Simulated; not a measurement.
# Sr2NCl: stress in a strained cell, part 2 of 2

Aim: deform Sr2NCl (zz strain of +2 %) and compute stress, forces and field gradients with LAPW, PAW and all-electron datasets made for the crystal.

DFT PBEsol; a database cell (COD). «Crystal datasets» are all-electron PAW datasets made for this crystal. The steps go on from the part before.

**5. All-electron PAW on datasets made for the crystal**

input.yaml reads:

```yaml
crystal:
  lattice:
    - [1.9442986176, 1.1225413302, 7.105218]
    - [-1.9442986176, 1.1225413302, 7.105218]
    - [0.0, -2.2450826605, 7.105218]
  atoms:
    - { symbol: Sr, position: [0.2308, 0.2308, 0.2308] }
    - { symbol: Sr, position: [0.7692, 0.7692, 0.7692] }
    - { symbol: "N", position: [0.5, 0.5, 0.5] }
    - { symbol: Cl, position: [0.0, 0.0, 0.0] }
kpoints:
  mp_grid: { grid: [9, 9, 9] }
scf:
  occupations: { method: fermi_dirac, width: 0.02 }
hamiltonian:
  xc: pbesol
  pseudopotentials: { kind: all_electron, datasets: crystal }
output:
  forces: true
  stress: true
  eigenvalues: true
  efg: { contact_densities: true }
```

The run is started by

```bash
$ dft run input.yaml --threads 1 --pin off --max-ram 4096MiB --backend cpu --events-out ev --progress --plain --runs-dir out
```

Standard output:

```text
basis.fft_grid_basis auto: the FFT boxes are laid along the combinations [[1, 0, -1], [0, 1, -1], [0, 0, 1]] of the cell's own vectors, 3.889, 3.889 and 7.451 Å long. The dense box has 24×24×40 points. Along the cell's own vectors, as sized, it would have 40×40×40, 2.78 times as many. Of the 12 symmetry operations that the crystal satisfies within crystal.symmetry.tolerance (time reversal apart; of a slab, those that keep its plane) the dense box along the cell's own vectors carries 12, and the one as laid loses 8 of those. basis.fft_grid_basis: typed keeps the cell's own vectors: state it where this run's energies or levels are differenced outside the engine with another run's, or held beside a run that keeps those vectors.
hamiltonian.pseudopotentials.datasets: crystal makes datasets for this crystal and solves the spheres of its atoms anew in each pass: cutoff 260.0 eV, the density's 1040.0 eV; for an error of 0.50 meV an atom under PBE, 2.0 meV for the cell; an energy difference from a run of another recipe may be off by several times the error for the cell, under r2SCAN by more, where some 0.1 meV an atom stays at smaller errors; N in spheres of 1.249 Å, 5 of its electrons in bands; Cl in spheres of 1.376 Å, 7 of its electrons in bands; Sr in spheres of 1.376 Å, 10 of its electrons in bands
Sr: output.efg is read without spin–orbit coupling, which moves field gradients at and beside such atoms by some per cent and up to a factor of two; PAW files take it under magnetization.noncollinear and magnetization.spin_orbit
Engine: dft
Pseudopotentials: kind: all_electron
Pseudopotential: Sr, paw, valence charge 10, recommended cutoff 260 eV (normal), Koelling and Harmon's equation, gaussian nucleus
Pseudopotential: N, paw, valence charge 5, recommended cutoff 260 eV (normal), Koelling and Harmon's equation, gaussian nucleus
Pseudopotential: Cl, paw, valence charge 7, recommended cutoff 260 eV (normal), Koelling and Harmon's equation, gaussian nucleus
Functional definition: PBEsol
  exchange = pbesol_x
  correlation = pbesol_c
Crystal: 4 atoms, lattice volume = 93.045 Å³
Basis set: ecut = 260 eV, 871 PW (Γ), FFT grids on a1−a3, a2−a3, a3, exchange–correlation on 48×48×80 points (8 copies of the dense FFT grid, shifted against one another)
Bands: 20, of which v1, the nominal top of the filled ones, is band 16 counted from 1 (15 counted from 0)
Symmetry: 12 space group operations
Space group: R-3m (ITA 166), of the structure as read, at distance tolerance 4.5e-5 Å
k-points: 85 of 729
Non-local potential: Sr, projectors of the file, l = 0: 2, l = 1: 2, l = 2: 2
Non-local potential: N, projectors of the file, l = 0: 1, l = 1: 2
Non-local potential: Cl, projectors of the file, l = 0: 1, l = 1: 1
PAW form: soft (Blöchl's): semilocal exchange-correlation on the pseudo side does not see the compensation charge
PAW one-centre angular grid: Sr, 110 points (default); XC on its mesh's 1893 points in the sphere
PAW one-centre angular grid: N, 110 points (default); XC on its mesh's 2031 points in the sphere
PAW one-centre angular grid: Cl, 110 points (default); XC on its mesh's 1981 points in the sphere
Initial density: superposition of atomic densities (neutral atoms: chi_scale 0, normalization atom)
Initial wavefunctions: pseudopotential atomic-orbital guess
Functional: x = pbesol(κ = 0.804, μ = 0.12345679012345678), c = pbesol(β = 0.046)
iter 1 solved again at ethr=5.89e-2 eV; its pass at ethr=1.00e-1 eV (dr2=1.89e1 eV) is discarded
SCF iter   1: F=—  HF=-186968.611478 eV  |F-HF|=—  |Δ(HF+E_count)|=         —  Δρ=1.01e-1  dr2=1.89e1  ethr=5.89e-2  ⟨swp⟩=2.0  Hψ=9033  notcnv=0
preconditioner: auto → Resta (q_TF=auto, 2.284 Å⁻¹)  ε∞=3.1  [insulator: Δε(μ)=3.662 eV  Ē_g=14.126 eV  σ=0.020 eV  W_gap=1.00  n_scr=22 (ndim 8)  ℏωp=20.4 eV  f_vac=0.000  D(μ)=0.00/eV (n_scr^D=0)  ε∞_Penn≈3.1]
SCF iter   2: F=—  HF=-186964.931673 eV  |F-HF|=—  |Δ(HF+E_count)|=    3.68e0  Δρ=5.63e-2  dr2=2.42e0  ethr=5.89e-2  ⟨swp⟩=4.2  Hψ=4339  notcnv=0  defer=1
SCF iter   3: F=—  HF=-186964.355602 eV  |F-HF|=—  |Δ(HF+E_count)|=   5.76e-1  Δρ=1.72e-2  dr2=6.87e-1  ethr=7.57e-3  ⟨swp⟩=4.2  Hψ=4160  notcnv=0  defer=4
SCF iter   4: F=—  HF=-186964.180804 eV  |F-HF|=—  |Δ(HF+E_count)|=   1.75e-1  Δρ=9.17e-3  dr2=1.23e-1  ethr=2.15e-3  ⟨swp⟩=4.9  Hψ=4801  notcnv=0  defer=34
iter 5 solved again at ethr=2.11e-5 eV; its pass at ethr=3.83e-4 eV (dr2=6.74e-3 eV) is discarded
SCF iter   5: F=—  HF=-186964.167301 eV  |F-HF|=—  |Δ(HF+E_count)|=   1.35e-2  Δρ=2.47e-3  dr2=6.49e-3  ethr=2.11e-5  ⟨swp⟩=4.2  Hψ=7805  notcnv=0  defer=60
SCF iter   6: F=—  HF=-186964.167085 eV  |F-HF|=—  |Δ(HF+E_count)|=   2.16e-4  Δρ=5.51e-4  dr2=8.99e-4  ethr=2.03e-5  ⟨swp⟩=4.5  Hψ=4595  notcnv=0  defer=28
SCF iter   7: F=—  HF=-186964.167101 eV  |F-HF|=—  |Δ(HF+E_count)|=   1.56e-5  Δρ=2.13e-4  dr2=9.50e-5  ethr=2.81e-6  ⟨swp⟩=3.4  Hψ=3585  notcnv=0  defer=13
SCF iter   8: F=—  HF=-186964.167112 eV  |F-HF|=—  |Δ(HF+E_count)|=   1.11e-5  Δρ=4.84e-5  dr2=2.28e-6  ethr=2.97e-7  ⟨swp⟩=3.9  Hψ=3777  notcnv=0  defer=6
SCF iter   9: F=—  HF=-186964.167113 eV  |F-HF|=—  |Δ(HF+E_count)|=   1.34e-6  Δρ=2.25e-5  dr2=1.03e-6  ethr=7.13e-9  ⟨swp⟩=4.0  Hψ=4504  notcnv=0  defer=6
SCF iter  10: F=-186964.167113 eV  HF=-186964.167113 eV  |F-HF|=3.35e-9  |Δ(HF+E_count)|=   1.88e-7  Δρ=4.24e-6  dr2=1.95e-8  ethr=3.23e-9  ⟨swp⟩=3.2  Hψ=3357  notcnv=0  defer=5
SCF 1 converged in 10 iterations: F = -186964.167113 eV  dr2 = 1.95e-8
  Residual-converged pass: ⟨swp⟩=4.5  Hψ=5615  notcnv=0  max |occ|·‖R‖ = 6.6e-6 eV (tolerance 6.7e-6 eV)  dr2=1.61e-8  dr2_onsite=7.53e-9  max |Δocc| = 0.0e0
SCF converged after 10 iterations
Free energy (F): -186964.167113 eV
Harris-Foulkes:  -186964.167113 eV  (|F-HF|=3.35e-9)
Internal energy: -186964.167113 eV  (E = F + TS)
E sigma→0 (E₀):  -186964.167113 eV
Past the cutoff: the bands carry plane waves up to 1.75 times it, of which those up to 1.5 times it add -0.000183 eV an atom, each by itself; the spheres take 0.000043 eV an atom off the energy for waves past 1.75 times it
By the cutoff:   a pressure is off by up to 0.004 GPa (1.2 times the spheres' own share and the shells' term, over an atom's volume, and 0.004 GPa: a bound that held against runs at twice the plane waves)
Past the cutoffs: a stress includes 0.0008 GPa for waves and charges beyond them, in addition to the slope of what the spheres take
In the spheres:  the bands' charges fall short by 5.4e-7 e at most (sound up to 1e-3)
Fermi energy:    9.484140 eV
--- Per-component energies (eV) ---
  The terms above E_closure are by the made datasets' own strengths, without shells solved beside the bands.
--- Forces (eV/Å), atoms counted from 1 ---
  atom   1  Sr    -0.00000000     0.00000000    -0.27118122
  atom   2  Sr     0.00000000    -0.00000000     0.27118122
  atom   3  N     -0.00000000    -0.00000000    -0.00000000
  atom   4  Cl    -0.00000000     0.00000000     0.00000000
  max |Σ_I F_I| component: 5.55e-17 eV/Å
--- Stress (GPa, compression-positive) ---
       -1.979049       0.000000      -0.000000
        0.000000      -1.979049       0.000000
       -0.000000       0.000000      -2.763984
  P = ⅓ Tr σ = -2.2407 GPa (-22.407 kbar)
--- PAW observables at the nuclei: V_zz in 10²¹ V/m², potentials from the cell's mean, atoms counted from 1 ---
  atom   1  Sr V_zz =    +2.593257   η = 0.0000   by run symmetry: allowed
            electrostatic potential = -5507.213391 V   contact ρ = 400453.744192 e/Å³
  atom   2  Sr V_zz =    +2.593257   η = 0.0000   by run symmetry: allowed
            electrostatic potential = -5507.213391 V   contact ρ = 400453.744192 e/Å³
  atom   3  N  V_zz =    +0.985796   η = 0.0000   by run symmetry: allowed
            electrostatic potential = -515.254913 V   contact ρ = 1406.620083 e/Å³
  atom   4  Cl V_zz =    +2.078547   η = 0.0000   by run symmetry: allowed
            electrostatic potential = -1774.571747 V   contact ρ = 24041.117738 e/Å³
--- Band table (eV; the first three rows and the last of 85) ---
  k-point 0: bands = ["-25.2696", "-25.1873", "-8.3966", "-7.1645", "-7.1645", "-7.1616", "-7.0815", "-7.0815", "-7.0599", "-1.8118", "3.5725", "4.7933", "4.7933", "7.6101", "8.4167", "8.4167", "10.3764", "12.0093"]
  k-point 1: bands = ["-25.2628", "-25.1851", "-8.3395", "-7.3437", "-7.2637", "-7.1856", "-7.1242", "-7.0856", "-6.8676", "-1.7909", "3.6238", "4.5944", "4.7566", "7.6752", "8.1773", "8.4301", "10.8701", "12.1912"]
  k-point 2: bands = ["-25.2450", "-25.1801", "-8.1875", "-7.6054", "-7.4277", "-7.2339", "-7.1313", "-7.1007", "-6.7717", "-1.7392", "3.7244", "4.1214", "4.6648", "7.8333", "7.9625", "8.4620", "11.6313", "11.7716"]
  k-point 84: bands = ["-25.2609", "-25.1870", "-8.1459", "-7.8040", "-7.2023", "-7.1868", "-7.1317", "-7.0844", "-6.6348", "-1.8198", "3.6841", "4.5868", "4.7659", "7.3086", "8.2788", "8.3709", "11.6292", "12.2146"]
```

Wall time 22 s (1 thread of Arm Neoverse V2, shared host); peak memory 0.7 GiB.

Read from it: pressure -2.24 GPa; gap on the k mesh 1.82 eV (an odd mesh misses the zone boundary); largest force 0.271 eV/Å; Vzz Sr1 2.59 (η = 0.00), N3 0.99 (η = 0.00), Cl4 2.08 (η = 0.00) (10²¹ V/m²).

**6. Stress and forces compared**

Stress (GPa, compression positive):

```csv
method,xx,yy,zz,yz,xz,xy
LAPW,-1.98,-1.98,-2.76,0.00,0.00,0.00
PAW,-1.98,-1.98,-2.77,0.00,0.00,0.00
crystal datasets,-1.98,-1.98,-2.76,0.00,0.00,0.00
```

Forces (eV/Å):

```csv
atom,LAPW x,LAPW y,LAPW z,PAW x,PAW y,PAW z,crystal datasets x,crystal datasets y,crystal datasets z
Sr1,0.000,0.000,-0.271,0.000,0.000,-0.271,0.000,0.000,-0.271
Sr2,0.000,0.000,0.271,0.000,0.000,0.271,0.000,0.000,0.271
N3,0.000,0.000,0.000,0.000,0.000,0.000,0.000,0.000,0.000
Cl4,0.000,0.000,0.000,0.000,0.000,0.000,0.000,0.000,0.000
```

| method | pressure (GPa) | gap on the k mesh (eV) | largest force (eV/Å) | Vzz Sr1 (10²¹ V/m²) | Vzz N3 (10²¹ V/m²) | Vzz Cl4 (10²¹ V/m²) | SCF cycles, all passes |
| --- | --- | --- | --- | --- | --- | --- | --- |
| LAPW | -2.24 | 1.82 | 0.271 | – | – | – | 10 |
| PAW | -2.24 | 1.82 | 0.271 | 2.63 | 0.99 | 2.09 | 7 |
| crystal datasets | -2.24 | 1.82 | 0.271 | 2.59 | 0.99 | 2.08 | 10 |

**7. What came out**

This closing draws on all 2 parts.

```
                                 quantity                                              value
                                 pressure  LAPW -2.24, PAW -2.24, crystal datasets -2.24 GPa
largest shear or deviatoric stress (LAPW)                                           0.52 GPa
```

What this shows: The largest part of the stress beyond the pressure is 0.52 GPa in size, in the zz component; the atoms are carried along and not relaxed. No run of the undeformed cell stands beside it, so the pressure holds what the given cell had before the change. PAW: stress within 0.01 GPa of LAPW, forces within 1 meV/Å. Crystal datasets: stress within 0.01 GPa of LAPW, forces within 1 meV/Å.
